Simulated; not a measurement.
# ScAl: a two-dimensional strain map, part 4 of 4

The task, for ScAl: map the energy over biaxial and axial strain.

DFT PBE, scalar-relativistic, plane waves, PAW. The steps go on from the part before.

**32. Changed: mp_grid.grid [18, 18, 18], hubbard.sites [{species: Sc, l: d, u_eff: 1.0}], hubbard.double_counting fll, preconditioner kerker**

Contents of input.yaml:

```yaml
crystal:
  lattice:
    - [3.4209042045, 0.0, 0.0]
    - [0.0, 3.4209042045, 0.0]
    - [0.0, 0.0, 3.4714594391]
  atoms:
    - { symbol: Sc, position: [0.5, 0.5, 0.5] }
    - { symbol: Al, position: [0.0, 0.0, 0.0] }
basis:
  ecutwfc: 420
kpoints:
  mp_grid: { grid: [18, 18, 18] }
hamiltonian:
  xc: pbe
  hubbard: { sites: [{ species: Sc, l: d, u_eff: 1.0 }], double_counting: fll }
scf:
  occupations: { method: gaussian, width: 0.15 }
  mixing: { preconditioner: kerker }
output:
  forces: true
  eigenvalues: true
  stress: true
```

Run with:

```console
dft run input.yaml --threads 1 --pin off --max-ram 2560MiB --backend cpu --events-out ev --progress --plain --runs-dir out
```

What it wrote (excerpt; [...] marks lines left out):

```text
Warning: RAYON_NUM_THREADS=1 ignored (pool sized by the plan → 1); use --threads N
Sc: projections on atomic orbitals take those of the free atom [Ne] 3s2 3p6 3d1 4s2, of charge +0.00 (hamiltonian.pseudopotentials.projection_atoms); the dataset's partial waves leave at most 3.7e-7 of an orbital's norm unspanned inside its sphere
[...]
  atom   2  Al    -0.00000000     0.00000000     0.00000000
[...]
--- Stress (GPa, compression-positive) ---
       -2.355500       0.000000       0.000000
        0.000000      -2.355500       0.000000
        0.000000       0.000000      -2.567165
  P = ⅓ Tr σ = -2.4261 GPa (-24.261 kbar)
--- Band table (eV; the first three rows and the last of 550) ---
  k-point 0: bands = ["-40.8719", "-19.4501", "-19.4349", "-19.4349", "0.7528", "8.5637", "8.5910", "11.6473", "11.6473", "11.7153", "12.2533"]
[...]
Occupation matrices written to <dir>
```

Run time: 25 s. Hardware: 1 thread of Intel Xeon at 2.70GHz, shared host; peak memory 0.65 GiB.

```
    run     ending                                          energy change  pressure (GPa)  gap (eV)  force (eV/Å)  cycles   time
step 31  converged                                                      0            -3.5      0.00          0.00       6  6.6 s
variant  converged  +391.3 meV/atom (U changed: no physical gain or loss)            -2.4      0.00          0.00       7   25 s
```

Changing the k-point mesh, Hubbard U and mixing moves the energy by +391.3 meV/atom, and the pressure goes from -3.5 to -2.4 GPa. The U term adds an energy of its own, so the shift says nothing about which run is better. Cost: 7 SCF cycles against 6, 25 s against 6.6 s.

**33. p = 0.030, q = -0.015**

Contents of input.yaml:

```yaml
crystal:
  lattice:
    - [3.4714594391, 0.0, 0.0]
    - [0.0, 3.4714594391, 0.0]
    - [0.0, 0.0, 3.3197937355]
  atoms:
    - { symbol: Sc, position: [0.5, 0.5, 0.5] }
    - { symbol: Al, position: [0.0, 0.0, 0.0] }
basis:
  ecutwfc: 420
kpoints:
  mp_grid: { grid: [14, 14, 14] }
hamiltonian:
  xc: pbe
scf:
  occupations: { method: gaussian, width: 0.15 }
output:
  forces: true
  stress: true
  eigenvalues: true
```

Run with:

```console
dft run input.yaml --threads 1 --pin off --max-ram 2560MiB --backend cpu --events-out ev --progress --plain --runs-dir out
```

What it wrote (excerpt; [...] marks lines left out):

```text
[...]
SCF converged after 6 iterations
Free energy (F): -2674.199322 eV
[...]
E sigma→0 (E₀):  -2674.194445 eV
Entropy (-TS):   -0.009755 eV (-4.878 meV/atom)
Fermi energy:    9.139409 eV
[...]
--- Forces (eV/Å), atoms counted from 1 ---
  atom   1  Sc     0.00000000     0.00000000     0.00000000
  atom   2  Al     0.00000000     0.00000000     0.00000000
[...]
--- Stress (GPa, compression-positive) ---
       -2.863220       0.000000       0.000000
        0.000000      -2.863220       0.000000
        0.000000       0.000000      -1.765194
  P = ⅓ Tr σ = -2.4972 GPa (-24.972 kbar)
--- Band table (eV; the first three rows and the last of 288) ---
  k-point 0: bands = ["-40.4503", "-19.0459", "-19.0459", "-18.9984", "0.8416", "8.4871", "8.5776", "11.5665", "11.7901", "11.7901", "12.3419"]
[...]
```

It took 5.3 s on 1 thread of Intel Xeon at 2.70GHz, shared host; peak memory 0.42 GiB.

**34. Changing settings: basis.precision f64, eigensolver.kind davidson, accuracy medium, ecutwfc left out**

Changes to input.yaml since step 33:

```diff
@@ -9,3 +9,3 @@
 basis:
-  ecutwfc: 420
+  precision: f64
 kpoints:
@@ -16,5 +16,7 @@
   occupations: { method: gaussian, width: 0.15 }
+  eigensolver: { kind: davidson }
 output:
   forces: true
+  eigenvalues: true
   stress: true
-  eigenvalues: true
+accuracy: medium
```

Run with:

```console
dft run input.yaml --threads 1 --pin off --max-ram 2560MiB --backend cpu --events-out ev --progress --plain --runs-dir out
```

What it wrote (excerpt; [...] marks lines left out):

```text
Warning: RAYON_NUM_THREADS=1 ignored (pool sized by the plan → 1); use --threads N
[...]
[... 4 set-up lines as earlier in the session ...]
[...]
Crystal: 2 atoms, lattice volume = 40.007 Å³
[...]
  atom   1  Sc     0.00000000     0.00000000     0.00000000
  atom   2  Al    -0.00000000     0.00000000     0.00000000
[...]
--- Stress (GPa, compression-positive) ---
       -2.863212       0.000000       0.000000
        0.000000      -2.863212       0.000000
        0.000000       0.000000      -1.765257
  P = ⅓ Tr σ = -2.4972 GPa (-24.972 kbar)
--- Band table (eV; the first three rows and the last of 288) ---
  k-point 0: bands = ["-40.4503", "-19.0459", "-19.0459", "-18.9984", "0.8416", "8.4871", "8.5776", "11.5665", "11.7901", "11.7901", "12.3419"]
[...]
```

Wall time 8.2 s (1 thread of Intel Xeon at 2.70GHz, shared host); peak memory 0.38 GiB.

```
    run     ending  energy change  pressure (GPa)  gap (eV)  force (eV/Å)  cycles   time
step 33  converged              0            -2.5      0.00          0.00       6  5.3 s
variant  converged   0.0 meV/atom            -2.5      0.00          0.00       6  8.2 s
```

Energy and cycle count are those of the reference, so the change (arithmetic precision and solver) left the result and the number of cycles as they were. Cost: 8.2 s against 5.3 s.

**35. Point p = 0.030, q = 0.015**

Changes to input.yaml since step 33:

```diff
@@ -4,3 +4,3 @@
     - [0.0, 3.4714594391, 0.0]
-    - [0.0, 0.0, 3.3197937355]
+    - [0.0, 0.0, 3.4209042045]
   atoms:
```

Run with:

```console
dft run input.yaml --threads 1 --pin off --max-ram 2560MiB --backend cpu --events-out ev --progress --plain --runs-dir out
```

What it wrote (excerpt; [...] marks lines left out):

```text
[...]
SCF converged after 6 iterations
Free energy (F): -2674.176249 eV
[...]
E sigma→0 (E₀):  -2674.171053 eV
Entropy (-TS):   -0.010391 eV (-5.196 meV/atom)
Fermi energy:    8.821883 eV
[...]
--- Forces (eV/Å), atoms counted from 1 ---
  atom   1  Sc     0.00000000     0.00000000     0.00000000
  atom   2  Al     0.00000000     0.00000000     0.00000000
[...]
--- Stress (GPa, compression-positive) ---
       -4.462286       0.000000       0.000000
        0.000000      -4.462286       0.000000
        0.000000       0.000000      -4.201573
  P = ⅓ Tr σ = -4.3754 GPa (-43.754 kbar)
--- Band table (eV; the first three rows and the last of 288) ---
  k-point 0: bands = ["-40.8653", "-19.4502", "-19.4502", "-19.4356", "0.6338", "8.2384", "8.2686", "11.2489", "11.3175", "11.3175", "12.1272"]
[...]
```

It took 7.6 s on 1 thread of Intel Xeon at 2.70GHz, shared host; peak memory 0.43 GiB.

**36. Variant: xc lda, lower_state_search light**

Changes to input.yaml since step 35:

```diff
@@ -13,8 +13,9 @@
 hamiltonian:
-  xc: pbe
+  xc: lda
 scf:
   occupations: { method: gaussian, width: 0.15 }
+  lower_state_search: light
 output:
   forces: true
+  eigenvalues: true
   stress: true
-  eigenvalues: true
```

Run with:

```console
dft run input.yaml --threads 1 --pin off --max-ram 2560MiB --backend cpu --events-out ev --progress --plain --runs-dir out
```

What it wrote (excerpt; [...] marks lines left out):

```text
Warning: RAYON_NUM_THREADS=1 ignored (pool sized by the plan → 1); use --threads N
[...]
[... 3 set-up lines as earlier in the session ...]
Functional definition: SPW92
[...]
Crystal: 2 atoms, lattice volume = 41.225 Å³
Basis set: ecut = 420 eV, 791 PW (Γ)
[...]
  atom   1  Sc     0.00000000     0.00000000     0.00000000
  atom   2  Al    -0.00000000    -0.00000000     0.00000000
[...]
--- Stress (GPa, compression-positive) ---
       -8.732683       0.000000       0.000000
        0.000000      -8.732683       0.000000
        0.000000       0.000000      -8.497092
  P = ⅓ Tr σ = -8.6542 GPa (-86.542 kbar)
--- Band table (eV; the first three rows and the last of 288) ---
  k-point 0: bands = ["-40.6129", "-19.4785", "-19.4785", "-19.4637", "0.4269", "7.9707", "7.9996", "10.9314", "10.9992", "10.9992", "11.8773"]
[...]
```

Run time: 7.1 s. Hardware: 1 thread of Intel Xeon at 2.70GHz, shared host; peak memory 0.43 GiB.

```
    run     ending   energy change  pressure (GPa)  gap (eV)  force (eV/Å)  cycles   time
step 35  converged               -            -4.4      0.00          0.00       6  7.6 s
variant  converged  not comparable            -8.7      0.00          0.00       6  7.1 s
```

A change of functional puts the total energy on another scale; the pressure goes from -4.4 to -8.7 GPa. 

**37. Point p = -0.015, q = -0.015**

Changes to input.yaml since step 35:

```diff
@@ -2,5 +2,5 @@
   lattice:
-    - [3.4714594391, 0.0, 0.0]
-    - [0.0, 3.4714594391, 0.0]
-    - [0.0, 0.0, 3.4209042045]
+    - [3.3197937355, 0.0, 0.0]
+    - [0.0, 3.3197937355, 0.0]
+    - [0.0, 0.0, 3.3197937355]
   atoms:
```

Run with:

```console
dft run input.yaml --threads 1 --pin off --max-ram 2560MiB --backend cpu --events-out ev --progress --plain --runs-dir out
```

What it wrote (excerpt; [...] marks lines left out):

```text
[...]
SCF converged after 6 iterations
Free energy (F): -2674.187739 eV
[...]
E sigma→0 (E₀):  -2674.183517 eV
Entropy (-TS):   -0.008444 eV (-4.222 meV/atom)
Fermi energy:    10.172021 eV
[...]
--- Forces (eV/Å), atoms counted from 1 ---
  atom   1  Sc     0.00000000     0.00000000     0.00000000
  atom   2  Al    -0.00000000     0.00000000    -0.00000000
[...]
--- Stress (GPa, compression-positive) ---
        4.498487       0.000000       0.000000
       -0.000000       4.498487       0.000000
        0.000000       0.000000       4.498487
  P = ⅓ Tr σ = 4.4985 GPa (44.985 kbar)
--- Band table (eV; the first three rows and the last of 120) ---
  k-point 0: bands = ["-39.1658", "-17.7475", "-17.7475", "-17.7475", "1.5169", "9.4138", "9.4138", "13.0019", "13.0019", "13.0019", "14.0732"]
[...]
```

Run time: 2.9 s. Hardware: 1 thread of Intel Xeon at 2.70GHz, shared host; peak memory 0.36 GiB.

**38. p = -0.015, q = 0.015**

Changes to input.yaml since step 37:

```diff
@@ -4,3 +4,3 @@
     - [0.0, 3.3197937355, 0.0]
-    - [0.0, 0.0, 3.3197937355]
+    - [0.0, 0.0, 3.4209042045]
   atoms:
```

Run with:

```console
dft run input.yaml --threads 1 --pin off --max-ram 2560MiB --backend cpu --events-out ev --progress --plain --runs-dir out
```

What it wrote (excerpt; [...] marks lines left out):

```text
[...]
SCF converged after 6 iterations
Free energy (F): -2674.208197 eV
[...]
E sigma→0 (E₀):  -2674.203877 eV
Entropy (-TS):   -0.008641 eV (-4.320 meV/atom)
Fermi energy:    9.817064 eV
[...]
--- Forces (eV/Å), atoms counted from 1 ---
  atom   1  Sc     0.00000000     0.00000000     0.00000000
  atom   2  Al    -0.00000000     0.00000000     0.00000000
[...]
--- Stress (GPa, compression-positive) ---
        2.061174       0.000000       0.000000
        0.000000       2.061174       0.000000
        0.000000       0.000000       1.499105
  P = ⅓ Tr σ = 1.8738 GPa (18.738 kbar)
--- Band table (eV; the first three rows and the last of 288) ---
  k-point 0: bands = ["-39.6050", "-18.2099", "-18.1744", "-18.1744", "1.2811", "9.0718", "9.1531", "12.5112", "12.5112", "12.6632", "13.1257"]
[...]
```

It took 7.6 s on 1 thread of Intel Xeon at 2.70GHz, shared host; peak memory 0.42 GiB.

**39. p = 0.015, q = -0.015**

Changes to input.yaml since step 38:

```diff
@@ -2,5 +2,5 @@
   lattice:
-    - [3.3197937355, 0.0, 0.0]
-    - [0.0, 3.3197937355, 0.0]
-    - [0.0, 0.0, 3.4209042045]
+    - [3.4209042045, 0.0, 0.0]
+    - [0.0, 3.4209042045, 0.0]
+    - [0.0, 0.0, 3.3197937355]
   atoms:
```

Run with:

```console
dft run input.yaml --threads 1 --pin off --max-ram 2560MiB --backend cpu --events-out ev --progress --plain --runs-dir out
```

What it wrote (excerpt; [...] marks lines left out):

```text
Warning: RAYON_NUM_THREADS=1 ignored (pool sized by the plan → 1); use --threads N
[...]
[... 4 set-up lines as earlier in the session ...]
[...]
Crystal: 2 atoms, lattice volume = 38.850 Å³
[...]
  atom   1  Sc     0.00000000     0.00000000     0.00000000
  atom   2  Al    -0.00000000    -0.00000000     0.00000000
[...]
--- Stress (GPa, compression-positive) ---
       -0.735114       0.000000       0.000000
        0.000000      -0.735114       0.000000
        0.000000       0.000000       0.015928
  P = ⅓ Tr σ = -0.4848 GPa (-4.848 kbar)
--- Band table (eV; the first three rows and the last of 288) ---
  k-point 0: bands = ["-40.0353", "-18.6277", "-18.6277", "-18.5938", "1.0551", "8.7845", "8.8525", "12.0256", "12.1801", "12.1801", "12.8913"]
[...]
```

Run time: 6.5 s. Hardware: 1 thread of Intel Xeon at 2.70GHz, shared host; peak memory 0.42 GiB.

**40. Variant: hubbard.sites [{species: Sc, l: d, u_eff: 5.0}], hubbard.double_counting amf**

Changes to input.yaml since step 39:

```diff
@@ -14,2 +14,3 @@
   xc: pbe
+  hubbard: { sites: [{ species: Sc, l: d, u_eff: 5.0 }], double_counting: amf }
 scf:
@@ -18,3 +19,3 @@
   forces: true
+  eigenvalues: true
   stress: true
-  eigenvalues: true
```

Run with:

```console
dft run input.yaml --threads 1 --pin off --max-ram 2560MiB --backend cpu --events-out ev --progress --plain --runs-dir out
```

What it wrote (excerpt; [...] marks lines left out):

```text
Warning: RAYON_NUM_THREADS=1 ignored (pool sized by the plan → 1); use --threads N
Sc: projections on atomic orbitals take those of the free atom [Ne] 3s2 3p6 3d1 4s2, of charge +0.00 (hamiltonian.pseudopotentials.projection_atoms); the dataset's partial waves leave at most 3.7e-7 of an orbital's norm unspanned inside its sphere
[...]
  atom   2  Al    -0.00000000    -0.00000000     0.00000000
[...]
--- Stress (GPa, compression-positive) ---
       -0.716642       0.000000       0.000000
        0.000000      -0.716642       0.000000
        0.000000       0.000000       0.153630
  P = ⅓ Tr σ = -0.4266 GPa (-4.266 kbar)
--- Band table (eV; the first three rows and the last of 288) ---
  k-point 0: bands = ["-39.9709", "-18.5749", "-18.5749", "-18.5138", "1.0423", "8.5720", "8.5977", "12.2518", "12.4163", "12.4163", "12.8782"]
[...]
Occupation matrices written to <dir>
```

Run time: 12 s. Hardware: 1 thread of Intel Xeon at 2.70GHz, shared host; peak memory 0.5 GiB.

```
    run     ending                                         energy change  pressure (GPa)  gap (eV)  force (eV/Å)  cycles   time
step 39  converged                                                     0            -0.5      0.00          0.00       6  6.5 s
variant  converged  -11.2 meV/atom (U changed: no physical gain or loss)            -0.4      0.00          0.00       8   12 s
```

Changing the Hubbard U moves the energy by -11.2 meV/atom. The U term adds an energy of its own, so the shift says nothing about which run is better. Cost: 8 SCF cycles against 6, 12 s against 6.5 s.

**41. p = 0.015, q = 0.015**

Changes to input.yaml since step 39:

```diff
@@ -4,3 +4,3 @@
     - [0.0, 3.4209042045, 0.0]
-    - [0.0, 0.0, 3.3197937355]
+    - [0.0, 0.0, 3.4209042045]
   atoms:
```

Run with:

```console
dft run input.yaml --threads 1 --pin off --max-ram 2560MiB --backend cpu --events-out ev --progress --plain --runs-dir out
```

What it wrote (excerpt; [...] marks lines left out):

```text
[...]
SCF converged after 6 iterations
Free energy (F): -2674.202612 eV
[...]
E sigma→0 (E₀):  -2674.197620 eV
Entropy (-TS):   -0.009984 eV (-4.992 meV/atom)
Fermi energy:    9.145419 eV
[...]
--- Forces (eV/Å), atoms counted from 1 ---
  atom   1  Sc     0.00000000     0.00000000    -0.00000000
  atom   2  Al    -0.00000000     0.00000000    -0.00000000
[...]
--- Stress (GPa, compression-positive) ---
       -2.580169      -0.000000       0.000000
        0.000000      -2.580169       0.000000
        0.000000       0.000000      -2.580169
  P = ⅓ Tr σ = -2.5802 GPa (-25.802 kbar)
--- Band table (eV; the first three rows and the last of 120) ---
  k-point 0: bands = ["-40.4585", "-19.0396", "-19.0396", "-19.0396", "0.8385", "8.5320", "8.5320", "11.7012", "11.7012", "11.7012", "12.6679"]
[...]
```

Run time: 5.9 s. Hardware: 1 thread of Intel Xeon at 2.70GHz, shared host; peak memory 0.37 GiB.

**42. Results of the scan**

Energy above the undisturbed cell in meV/atom; points alike by symmetry are filled in, and a dash was not computed:

```csv
p \ q,-0.030,-0.015,0.000,0.015,0.030
-0.030,47.9,34.1,23.3,15.2,9.7
-0.015,22.5,13.2,6.7,2.9,1.4
0.000,7.6,2.4,0.0,0.1,2.4
0.015,2.2,0.8,2.0,5.7,11.5
0.030,5.4,7.4,12.0,18.9,27.9
```

Pressure in GPa:

```
 p \ q  -0.030  -0.015  0.000  0.015  0.030
-0.030     9.2     7.6    6.0    4.6    3.3
-0.015     6.0     4.5    3.1    1.9    0.7
 0.000     3.2     1.8    0.6   -0.5   -1.6
 0.015     0.7    -0.5   -1.6   -2.6   -3.5
 0.030    -1.4    -2.5   -3.5   -4.4   -5.2
```

**43. Outcome**

This closing draws on all 4 parts.

| quantity | value |
| --- | --- |
| highest point | 47.9 meV/atom at (p, q) = (-0.030, -0.030) |
| lowest point away from the origin | 0.1 meV/atom at (0.000, 0.015) |
| step 5, run with mixing.algorithm broyden, mixing.beta 1.0, mixing.ndim 1, preconditioner none (against step 4) | converged, 7 SCF cycles |
| step 8, run with total_charge 6 (against step 7) | converged, 8 SCF cycles; not a sound result |
| step 12, run with scf.algorithm density_mixing (against step 11) | 0.0 meV/atom |
| step 14, run with ecutwfc 300 eV, n_extra_bands 16 (against step 13) | +27.1 meV/atom |
| step 20, run with xc_grid 4, xc pbesol, ecutwfc left out (against step 19) | converged; the pressure goes from 4.6 to 2.0 GPa |
| step 22, run with occupations.method cold, occupations.width 0.025 (against step 21) | +0.1 meV/atom |

What this shows: The undisturbed cell is the lowest computed point. At |p| = |q| = 0.030, points where p and q have the same sign cost 37.9 meV/atom on average, those of opposite sign 7.5: stretching in the plane is cheaper with a contraction along z.
